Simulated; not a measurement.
# C2H6OS2W: a spread of methods and bases

How do the results and run time of C2H6OS2W respond when the settings are drawn wide?

Method: the settings change from run to run; program: unnamed code, Gaussian basis.

### 1 The geometry

An earlier PBE0-D4 in a triple-zeta def2 set relaxation fixed the geometry. W takes a core potential in def2 sets; no spin-orbit term is included.

SMILES `C[O][W]([CH3])(=[S])=[S]`, 12 atoms, charge 0, spin multiplicity 1.

Atoms are counted from 1 here; the program's logs count them from 0.

Bond lengths: C1–O2 1.406 Å, C1–H7 1.093 Å, C1–H8 1.092 Å, C1–H9 1.092 Å, O2–W3 1.839 Å, W3–C4 2.101 Å, W3–S5 2.129 Å, W3–S6 2.124 Å, C4–H10 1.092 Å, C4–H11 1.094 Å, C4–H12 1.094 Å. Angles: O2–C1–H7 110.6°, O2–C1–H8 108.4°, O2–C1–H9 109.3°, H7–C1–H8 109.7°, H7–C1–H9 109.7°, H8–C1–H9 109.1°, C1–O2–W3 144.2°, O2–W3–C4 107.7°, O2–W3–S5 113.1°, O2–W3–S6 112.9°, C4–W3–S5 105.4°, C4–W3–S6 105.6°, S5–W3–S6 111.5°, W3–C4–H10 110.8°, W3–C4–H11 109.5°, W3–C4–H12 109.0°, H10–C4–H11 108.9°, H10–C4–H12 108.8° and more.

Geometry (Å):

```
atom    x (Å)    y (Å)    z (Å)
  C1  -0.1431  -0.4286   2.3129
  O2   0.3338  -0.3708   0.9911
  W3   0.4660   0.6944  -0.5018
  C4  -0.3066  -0.3882  -2.1280
  S5   2.4783   1.1454  -1.0297
  S6  -0.7175   2.4529  -0.3702
  H7  -0.9360   0.3070   2.4674
  H8  -0.5317  -1.4324   2.4958
  H9   0.6811  -0.2326   3.0021
 H10  -0.2439   0.1958  -3.0486
 H11  -1.3550  -0.6362  -1.9371
 H12   0.2746  -1.3068  -2.2539
```

### 2 LC-wPBE/def2-TZVPP

This run has multiplicity 3, restricted open-shell orbitals, atoms shaken by 0.03 Å, a grid of angular degree 47, the search for lower states set to full.

The input, in.yaml:

```yaml
crystal:
  periodic: [false, false, false]
  atoms:
    - {symbol: C, position_ang: [-0.154611, -0.407316, 2.301344]}
    - {symbol: O, position_ang: [0.300865, -0.351071, 0.991882]}
    - {symbol: W, position_ang: [0.403849, 0.666054, -0.461743]}
    - {symbol: C, position_ang: [-0.306507, -0.407769, -2.147994]}
    - {symbol: S, position_ang: [2.523783, 1.189501, -1.042857]}
    - {symbol: S, position_ang: [-0.771050, 2.391670, -0.394488]}
    - {symbol: H, position_ang: [-0.967142, 0.356570, 2.452358]}
    - {symbol: H, position_ang: [-0.545238, -1.460645, 2.501020]}
    - {symbol: H, position_ang: [0.725308, -0.264763, 3.037584]}
    - {symbol: H, position_ang: [-0.228113, 0.187724, -3.070602]}
    - {symbol: H, position_ang: [-1.369341, -0.624404, -1.929139]}
    - {symbol: H, position_ang: [0.290851, -1.352189, -2.271521]}
basis:
  gaussian: {orbitals: def2-TZVPP, final_grid: {core_spheres: 20, valence_spheres: 16, degree: 47}}
magnetization: {spin_polarized: false, initial_magnetization: 2}
hamiltonian: {xc: {name: LC-wPBE}}
scf: {lower_state_search: full}
```

Started as:

```sh
dft run in.yaml --threads 4 --pin off --events-out ev --progress --plain --max-ram 11315MiB
```

Standard output (excerpt; [...] marks lines left out):

```text
Functional definition: LC-wPBE
  name "LC-wPBE"
  cite "Vydrov & Scuseria, J. Chem. Phys. 125, 234109 (2006) doi:10.1063/1.2409292"
  cite "Heyd & Scuseria, J. Chem. Phys. 120, 7274 (2004) doi:10.1063/1.1668634"
  cite "Ernzerhof & Perdew, J. Chem. Phys. 109, 3313 (1998) doi:10.1063/1.476928"
  cite "Perdew, Burke & Ernzerhof, Phys. Rev. Lett. 77, 3865 (1996) doi:10.1103/PhysRevLett.77.3865"
  parent pbe
[...]
1768 factors; their error is unknown
522 factors; integrals over basis functions are off by at most 2.3e-5 eV
[...]
mean field -27710.36034465 eV, -1018.3369599092 hartree, gradient 1.3e-5 eV, S^2 2.000000; 13 other end points of the search recorded, 0 dependent functions left out
reference -27710.36034466 eV, -1018.3369599095 hartree; 37, 35 occupied and 280, 282 virtual orbitals, 1768 factors
Total energy: -27710.36034466 eV, -1018.3369599095 hartree
```

Wall time 2.9 min (4 threads of Arm Neoverse V1, shared host); peak memory 1.8 GiB.

### 3 B2GP-PLYP/def2-TZVPD

The input, in.yaml:

```yaml
crystal:
  periodic: [false, false, false]
  atoms:
    - {symbol: C, position_ang: [-0.143120, -0.428648, 2.312892]}
    - {symbol: O, position_ang: [0.333772, -0.370820, 0.991092]}
    - {symbol: W, position_ang: [0.466030, 0.694440, -0.501775]}
    - {symbol: C, position_ang: [-0.306611, -0.388183, -2.128032]}
    - {symbol: S, position_ang: [2.478323, 1.145375, -1.029718]}
    - {symbol: S, position_ang: [-0.717540, 2.452921, -0.370171]}
    - {symbol: H, position_ang: [-0.935966, 0.307040, 2.467392]}
    - {symbol: H, position_ang: [-0.531724, -1.432396, 2.495765]}
    - {symbol: H, position_ang: [0.681113, -0.232553, 3.002104]}
    - {symbol: H, position_ang: [-0.243909, 0.195780, -3.048570]}
    - {symbol: H, position_ang: [-1.354975, -0.636178, -1.937101]}
    - {symbol: H, position_ang: [0.274578, -1.306789, -2.253878]}
basis:
  gaussian: {orbitals: def2-TZVPD}
hamiltonian: {xc: {name: B2GP-PLYP}}
output: {forces: true}
```

Same command.

Standard output (excerpt; [...] marks lines left out):

```text
Functional definition: B2GP-PLYP
  name "B2GP-PLYP"
  cite "Karton, Tarnopolsky, Lamère, Schatz & Martin, J. Phys. Chem. A 112, 12868 (2008) doi:10.1021/jp801805p"
  cite "Becke, Phys. Rev. A 38, 3098 (1988) doi:10.1103/PhysRevA.38.3098"
  cite "Lee, Yang & Parr, Phys. Rev. B 37, 785 (1988) doi:10.1103/PhysRevB.37.785"
[...]
2098 factors; integrals over basis functions are off by at most 1.1e-3 eV
[...]
mean field -27688.07868451 eV, -1017.5181240020 hartree, gradient 6.8e-6 eV, S^2 0.000000; 0 other end points of the search recorded, 0 dependent functions left out
13 core orbitals not correlated: weight in the atoms' cores, before any rotation towards them, 1.000 or more for the frozen orbitals, at most 0.000 for the correlated occupied ones
reference -27688.07885647 eV, -1017.5181303215 hartree; 23, 23 occupied and 267, 267 virtual orbitals, 2098 factors
[...]
Atom 2 at     0.466030     0.694440    -0.501775 Å, force    -0.093461    -0.329919     0.004110 eV/Å
Atom 3 at    -0.306611    -0.388183    -2.128032 Å, force    -0.150514    -0.182283    -0.345566 eV/Å
Atom 4 at     2.478323     1.145375    -1.029718 Å, force     0.656665     0.183532    -0.191184 eV/Å
Atom 5 at    -0.717540     2.452921    -0.370171 Å, force    -0.373897     0.606841     0.027652 eV/Å
Atom 6 at    -0.935966     0.307040     2.467392 Å, force     0.084607    -0.072446    -0.031092 eV/Å
Atom 7 at    -0.531724    -1.432396     2.495765 Å, force     0.039087     0.114172    -0.017649 eV/Å
Atom 8 at     0.681113    -0.232553     3.002104 Å, force    -0.091089    -0.019214    -0.077192 eV/Å
Atom 9 at    -0.243909     0.195780    -3.048570 Å, force    -0.018436    -0.066224     0.046214 eV/Å
Atom 10 at    -1.354975    -0.636178    -1.937101 Å, force     0.082831     0.012264    -0.023576 eV/Å
Atom 11 at     0.274578    -1.306789    -2.253878 Å, force    -0.050815     0.068384     0.004301 eV/Å
Dipole moment:    -0.349990    -0.528127     0.419868 e Å
```

Wall time 42 s (4 threads of Arm Neoverse V1, shared host); peak memory 1.3 GiB.

Largest force 0.713 eV/Å, dipole 3.65 D.

### 4 SVWN5/def2-mTZVPP

This run has atoms shaken by 0.03 Å.

The input, in.yaml:

```yaml
crystal:
  periodic: [false, false, false]
  atoms:
    - {symbol: C, position_ang: [-0.198635, -0.481214, 2.346743]}
    - {symbol: O, position_ang: [0.300330, -0.360828, 0.997449]}
    - {symbol: W, position_ang: [0.483288, 0.700320, -0.515023]}
    - {symbol: C, position_ang: [-0.345326, -0.381888, -2.151046]}
    - {symbol: S, position_ang: [2.479564, 1.107476, -1.051671]}
    - {symbol: S, position_ang: [-0.730020, 2.492026, -0.377972]}
    - {symbol: H, position_ang: [-0.927894, 0.240451, 2.490061]}
    - {symbol: H, position_ang: [-0.546811, -1.428931, 2.517266]}
    - {symbol: H, position_ang: [0.655361, -0.181225, 3.012896]}
    - {symbol: H, position_ang: [-0.256420, 0.174668, -3.067894]}
    - {symbol: H, position_ang: [-1.314956, -0.623718, -1.893245]}
    - {symbol: H, position_ang: [0.239806, -1.308651, -2.234766]}
basis:
  gaussian: {orbitals: def2-mTZVPP}
hamiltonian: {xc: {name: SVWN5}}
output: {forces: true}
```

The command is unchanged.

Standard output (excerpt; [...] marks lines left out):

```text
Functional definition: SVWN5
  name "SVWN5"
  cite "Dirac, Proc. Camb. Phil. Soc. 26, 376 (1930) doi:10.1017/S0305004100016108"
  cite "Slater, Phys. Rev. 81, 385 (1951) doi:10.1103/PhysRev.81.385"
  cite "Vosko, Wilk & Nusair, Can. J. Phys. 58, 1200 (1980) doi:10.1139/p80-159"
[...]
1705 factors; their error is unknown
[...]
mean field -27609.04083021 eV, -1014.6135364304 hartree, gradient 3.0e-5 eV, S^2 0.000000; 0 other end points of the search recorded, 0 dependent functions left out
[...]
reference -27609.04087031 eV, -1014.6135379038 hartree; 36, 36 occupied and 146, 146 virtual orbitals, 1705 factors
Total energy: -27609.04087031 eV, -1014.6135379038 hartree
Atom 0 at    -0.198635    -0.481214     2.346743 Å, force     3.789557     2.268247    -1.501974 eV/Å
Atom 1 at     0.300330    -0.360828     0.997449 Å, force    -0.284109    -0.301480     0.482353 eV/Å
Atom 2 at     0.483288     0.700320    -0.515023 Å, force    -2.048176    -0.106360     0.491791 eV/Å
Atom 3 at    -0.345326    -0.381888    -2.151046 Å, force     2.871156     0.440847     0.766785 eV/Å
Atom 4 at     2.479564     1.107476    -1.051671 Å, force     1.096237     0.260637    -0.300418 eV/Å
Atom 5 at    -0.730020     2.492026    -0.377972 Å, force     0.507296    -0.552040    -0.101169 eV/Å
Atom 6 at    -0.927894     0.240451     2.490061 Å, force    -2.027376     1.631677     0.269450 eV/Å
Atom 7 at    -0.546811    -1.428931     2.517266 Å, force    -0.839688    -2.846229     0.434728 eV/Å
Atom 8 at     0.655361    -0.181225     3.012896 Å, force    -0.437708    -0.575767    -0.178466 eV/Å
Atom 9 at    -0.256420     0.174668    -3.067894 Å, force    -0.107053     0.407701    -0.715484 eV/Å
Atom 10 at    -1.314956    -0.623718    -1.893245 Å, force    -2.683906    -0.478820     0.451128 eV/Å
Atom 11 at     0.239806    -1.308651    -2.234766 Å, force     0.163771    -0.148414    -0.098724 eV/Å
Dipole moment:    -0.329122    -0.597019     0.474409 e Å
```

Run time: 1.9 s. Hardware: 4 threads of Arm Neoverse V1, shared host; peak memory 0.26 GiB.

Largest force 4.665 eV/Å, dipole 3.99 D.

### 5 B97M-V/ANO-RCC-VTZP

This run has the search for lower states set to off.

The input, in.yaml:

```yaml
crystal:
  periodic: [false, false, false]
  atoms:
    - {symbol: C, position_ang: [-0.143120, -0.428648, 2.312892]}
    - {symbol: O, position_ang: [0.333772, -0.370820, 0.991092]}
    - {symbol: W, position_ang: [0.466030, 0.694440, -0.501775]}
    - {symbol: C, position_ang: [-0.306611, -0.388183, -2.128032]}
    - {symbol: S, position_ang: [2.478323, 1.145375, -1.029718]}
    - {symbol: S, position_ang: [-0.717540, 2.452921, -0.370171]}
    - {symbol: H, position_ang: [-0.935966, 0.307040, 2.467392]}
    - {symbol: H, position_ang: [-0.531724, -1.432396, 2.495765]}
    - {symbol: H, position_ang: [0.681113, -0.232553, 3.002104]}
    - {symbol: H, position_ang: [-0.243909, 0.195780, -3.048570]}
    - {symbol: H, position_ang: [-1.354975, -0.636178, -1.937101]}
    - {symbol: H, position_ang: [0.274578, -1.306789, -2.253878]}
basis:
  gaussian: {orbitals: ANO-RCC-VTZP}
hamiltonian: {xc: {name: B97M-V}}
scf: {lower_state_search: off}
```

The command is unchanged.

Standard output (excerpt; [...] marks lines left out):

```text
Functional definition: B97M-V
  name "B97M-V"
  cite "Mardirossian & Head-Gordon, J. Chem. Phys. 142, 074111 (2015) doi:10.1063/1.4907719"
  cite "Becke, J. Chem. Phys. 107, 8554 (1997) doi:10.1063/1.475007"
  cite "Vydrov & Van Voorhis, J. Chem. Phys. 133, 244103 (2010) doi:10.1063/1.3521275"
  # Of w^i u^j: cxij and so on, Table III.
[...]
  gx(w, u) = cx00 + cx01*u + cx02*u^2 + (cx10 + cx11*u)*w
  gss(w, u) = css00 + css02*u^2 + css10*w + (css32*w^3 + css42*w^4)*u^2
  gos(w, u) = cos00 + cos01*u + cos03*u^3 + cos10*w + cos32*w^3*u^2
[...]
      + integral(e_c_pw_mod_opposite_spin*gos(b97_w_opposite, b97_u_opposite)) + vv10(b, c)
[...]
2642 factors; their error is unknown
[...]
mean field -465215.07558290 eV, -17096.3386935678 hartree, gradient 6.4e-6 eV, S^2 0.000000; 0 other end points of the search recorded, 0 dependent functions left out
reference -465215.07570193 eV, -17096.3386979420 hartree; 66, 66 occupied and 280, 280 virtual orbitals, 2642 factors
Total energy: -465215.07570193 eV, -17096.3386979420 hartree
Relativity: scalar
Checks for a lower state left out: stability, starts, cluster_reference, orbital_swaps, neighbouring_geometries, increment
```

Run time: 30 s. Hardware: 4 threads of Arm Neoverse V1, shared host; peak memory 1.4 GiB.

### 6 PBEsol/def2-mTZVPP

This run has atoms shaken by 0.15 Å, the search for lower states set to off.

The input, in.yaml:

```yaml
crystal:
  periodic: [false, false, false]
  atoms:
    - {symbol: C, position_ang: [-0.419090, -0.637751, 2.283161]}
    - {symbol: O, position_ang: [0.465571, -0.124257, 0.855380]}
    - {symbol: W, position_ang: [0.567236, 0.643018, -0.670179]}
    - {symbol: C, position_ang: [-0.345329, -0.357611, -2.164746]}
    - {symbol: S, position_ang: [2.420328, 1.131453, -1.040655]}
    - {symbol: S, position_ang: [-0.776157, 2.516719, -0.357783]}
    - {symbol: H, position_ang: [-0.820005, 0.489561, 2.208932]}
    - {symbol: H, position_ang: [-0.635852, -1.412122, 2.530290]}
    - {symbol: H, position_ang: [0.662389, -0.064789, 3.038955]}
    - {symbol: H, position_ang: [-0.392713, 0.141139, -3.070834]}
    - {symbol: H, position_ang: [-1.668310, -0.564699, -1.696260]}
    - {symbol: H, position_ang: [0.249356, -1.234612, -2.332547]}
basis:
  gaussian: {orbitals: def2-mTZVPP}
hamiltonian: {xc: {name: PBEsol}}
scf: {lower_state_search: off}
output: {forces: true}
```

Same command.

Standard output (excerpt; [...] marks lines left out):

```text
Functional definition: PBEsol
  name "PBEsol"
  cite "Perdew et al., Phys. Rev. Lett. 100, 136406 (2008) doi:10.1103/PhysRevLett.100.136406"
  cite "Perdew, Burke & Ernzerhof, Phys. Rev. Lett. 77, 3865 (1996) doi:10.1103/PhysRevLett.77.3865"
  parent pbesol
[...]
1705 factors; their error is unknown
[...]
mean field -27646.58989381 eV, -1015.9934390659 hartree, gradient 3.3e-6 eV, S^2 0.000000; 0 other end points of the search recorded, 0 dependent functions left out
[...]
reference -27646.58993644 eV, -1015.9934406325 hartree; 36, 36 occupied and 146, 146 virtual orbitals, 1705 factors
Total energy: -27646.58993644 eV, -1015.9934406325 hartree
Atom 0 at    -0.419090    -0.637751     2.283161 Å, force    10.174598    25.647163    -4.765877 eV/Å
Atom 1 at     0.465571    -0.124257     0.855380 Å, force    -1.065274    -5.540884     6.153489 eV/Å
[...]
Atom 4 at     2.420328     1.131453    -1.040655 Å, force     8.664681     2.098210    -2.091807 eV/Å
Atom 5 at    -0.776157     2.516719    -0.357783 Å, force     1.678612    -2.003699    -0.539978 eV/Å
Atom 6 at    -0.820005     0.489561     2.208932 Å, force    -0.925137    -3.099421     0.443197 eV/Å
Atom 7 at    -0.635852    -1.412122     2.530290 Å, force    -5.017004   -17.585865     4.341245 eV/Å
Atom 8 at     0.662389    -0.064789     3.038955 Å, force    -3.036592    -2.535695    -1.700696 eV/Å
Atom 9 at    -0.392713     0.141139    -3.070834 Å, force    -0.450747     1.349270    -2.229612 eV/Å
Atom 10 at    -1.668310    -0.564699    -1.696260 Å, force     4.066142     0.362236    -1.483412 eV/Å
Atom 11 at     0.249356    -1.234612    -2.332547 Å, force     0.011614    -1.499034    -0.181190 eV/Å
Dipole moment:    -0.203558    -0.945116     0.594233 e Å
Checks for a lower state left out: stability, starts, cluster_reference, orbital_swaps, neighbouring_geometries, increment
```

Run time: 2 s. Hardware: 4 threads of Arm Neoverse V1, shared host; peak memory 0.25 GiB.

Largest force 28.000 eV/Å, dipole 5.45 D.

### 7 B97M-V/def2-TZVP

The input, in.yaml:

```yaml
crystal:
  periodic: [false, false, false]
  atoms:
    - {symbol: C, position_ang: [-0.143120, -0.428648, 2.312892]}
    - {symbol: O, position_ang: [0.333772, -0.370820, 0.991092]}
    - {symbol: W, position_ang: [0.466030, 0.694440, -0.501775]}
    - {symbol: C, position_ang: [-0.306611, -0.388183, -2.128032]}
    - {symbol: S, position_ang: [2.478323, 1.145375, -1.029718]}
    - {symbol: S, position_ang: [-0.717540, 2.452921, -0.370171]}
    - {symbol: H, position_ang: [-0.935966, 0.307040, 2.467392]}
    - {symbol: H, position_ang: [-0.531724, -1.432396, 2.495765]}
    - {symbol: H, position_ang: [0.681113, -0.232553, 3.002104]}
    - {symbol: H, position_ang: [-0.243909, 0.195780, -3.048570]}
    - {symbol: H, position_ang: [-1.354975, -0.636178, -1.937101]}
    - {symbol: H, position_ang: [0.274578, -1.306789, -2.253878]}
basis:
  gaussian: {orbitals: def2-TZVP}
hamiltonian: {xc: {name: B97M-V}}
```

The command is unchanged.

Standard output (excerpt; [...] marks lines left out):

```text
Functional definition: B97M-V
  name "B97M-V"
  cite "Mardirossian & Head-Gordon, J. Chem. Phys. 142, 074111 (2015) doi:10.1063/1.4907719"
  cite "Becke, J. Chem. Phys. 107, 8554 (1997) doi:10.1063/1.475007"
  cite "Vydrov & Van Voorhis, J. Chem. Phys. 133, 244103 (2010) doi:10.1063/1.3521275"
  # Of w^i u^j: cxij and so on, Table III.
[...]
  gx(w, u) = cx00 + cx01*u + cx02*u^2 + (cx10 + cx11*u)*w
  gss(w, u) = css00 + css02*u^2 + css10*w + (css32*w^3 + css42*w^4)*u^2
  gos(w, u) = cos00 + cos01*u + cos03*u^3 + cos10*w + cos32*w^3*u^2
[...]
      + integral(e_c_pw_mod_opposite_spin*gos(b97_w_opposite, b97_u_opposite)) + vv10(b, c)
1621 factors; their error is unknown
[...]
mean field -27716.05134455 eV, -1018.5461002979 hartree, gradient 1.4e-5 eV, S^2 0.000000; 0 other end points of the search recorded, 0 dependent functions left out
reference -27716.05141354 eV, -1018.5461028331 hartree; 36, 36 occupied and 207, 207 virtual orbitals, 1621 factors
Total energy: -27716.05141354 eV, -1018.5461028331 hartree
```

Wall time 15 s (4 threads of Arm Neoverse V1, shared host); peak memory 0.51 GiB.

### 8 BHLYP/def2-SVP

Options: atoms shaken by 0.15 Å.

The input, in.yaml:

```yaml
crystal:
  periodic: [false, false, false]
  atoms:
    - {symbol: C, position_ang: [-0.095920, -0.572105, 2.455199]}
    - {symbol: O, position_ang: [0.328939, -0.172662, 1.257535]}
    - {symbol: W, position_ang: [0.554995, 0.715400, -0.689161]}
    - {symbol: C, position_ang: [-0.023110, -0.170316, -2.150351]}
    - {symbol: S, position_ang: [2.267850, 1.002748, -1.080375]}
    - {symbol: S, position_ang: [-0.910061, 2.315114, -0.608798]}
    - {symbol: H, position_ang: [-1.034833, 0.152736, 2.447652]}
    - {symbol: H, position_ang: [-0.617469, -1.092541, 2.516257]}
    - {symbol: H, position_ang: [0.778424, -0.510530, 3.073491]}
    - {symbol: H, position_ang: [-0.188959, 0.475681, -2.916053]}
    - {symbol: H, position_ang: [-1.366617, -0.911724, -1.968375]}
    - {symbol: H, position_ang: [0.121785, -1.209940, -2.233286]}
basis:
  gaussian: {orbitals: def2-SVP}
hamiltonian: {xc: {name: BHLYP}}
output: {forces: true}
```

Same command.

Standard output (excerpt; [...] marks lines left out):

```text
Functional definition: BHLYP
  name "BHLYP"
  cite "Becke, J. Chem. Phys. 98, 1372 (1993) doi:10.1063/1.464304"
  cite "Becke, Phys. Rev. A 38, 3098 (1988) doi:10.1103/PhysRevA.38.3098"
  cite "Lee, Yang & Parr, Phys. Rev. B 37, 785 (1988) doi:10.1103/PhysRevB.37.785"
[...]
1362 factors; integrals over basis functions are off by at most 1.8e-3 eV
[...]
mean field -27687.68587493 eV, -1017.5036885163 hartree, gradient 5.6e-6 eV, S^2 0.000000; 0 other end points of the search recorded, 0 dependent functions left out
[...]
reference -27687.68609210 eV, -1017.5036964968 hartree; 36, 36 occupied and 104, 104 virtual orbitals, 1362 factors
Total energy: -27687.68609210 eV, -1017.5036964968 hartree
Atom 0 at    -0.095920    -0.572105     2.455199 Å, force    21.933039    29.936964    -2.973865 eV/Å
Atom 1 at     0.328939    -0.172662     1.257535 Å, force     2.434779     0.501996    -7.954612 eV/Å
Atom 2 at     0.554995     0.715400    -0.689161 Å, force   -22.817555    -2.363784    18.617931 eV/Å
Atom 3 at    -0.023110    -0.170316    -2.150351 Å, force    -7.019070    -8.039446    -3.465648 eV/Å
Atom 4 at     2.267850     1.002748    -1.080375 Å, force    23.328522     5.032980    -5.656325 eV/Å
Atom 5 at    -0.910061     2.315114    -0.608798 Å, force     1.077907     0.802691    -0.429413 eV/Å
Atom 6 at    -1.034833     0.152736     2.447652 Å, force     1.633157     0.542856     2.433011 eV/Å
Atom 7 at    -0.617469    -1.092541     2.516257 Å, force   -24.581242   -29.456273     2.370289 eV/Å
Atom 8 at     0.778424    -0.510530     3.073491 Å, force    -0.529932    -0.044081     1.619606 eV/Å
Atom 9 at    -0.188959     0.475681    -2.916053 Å, force    -0.360440     1.237612    -3.296978 eV/Å
Atom 10 at    -1.366617    -0.911724    -1.968375 Å, force     2.688133     3.068101     0.126693 eV/Å
Atom 11 at     0.121785    -1.209940    -2.233286 Å, force     2.212703    -1.219615    -1.390688 eV/Å
Dipole moment:     0.170383    -0.676429    -0.354618 e Å
```

Wall time 3.5 s (4 threads of Arm Neoverse V1, shared host); peak memory 0.38 GiB.

Largest force 38.439 eV/Å, dipole 3.76 D.

(Part 1 of 2 ends here.)
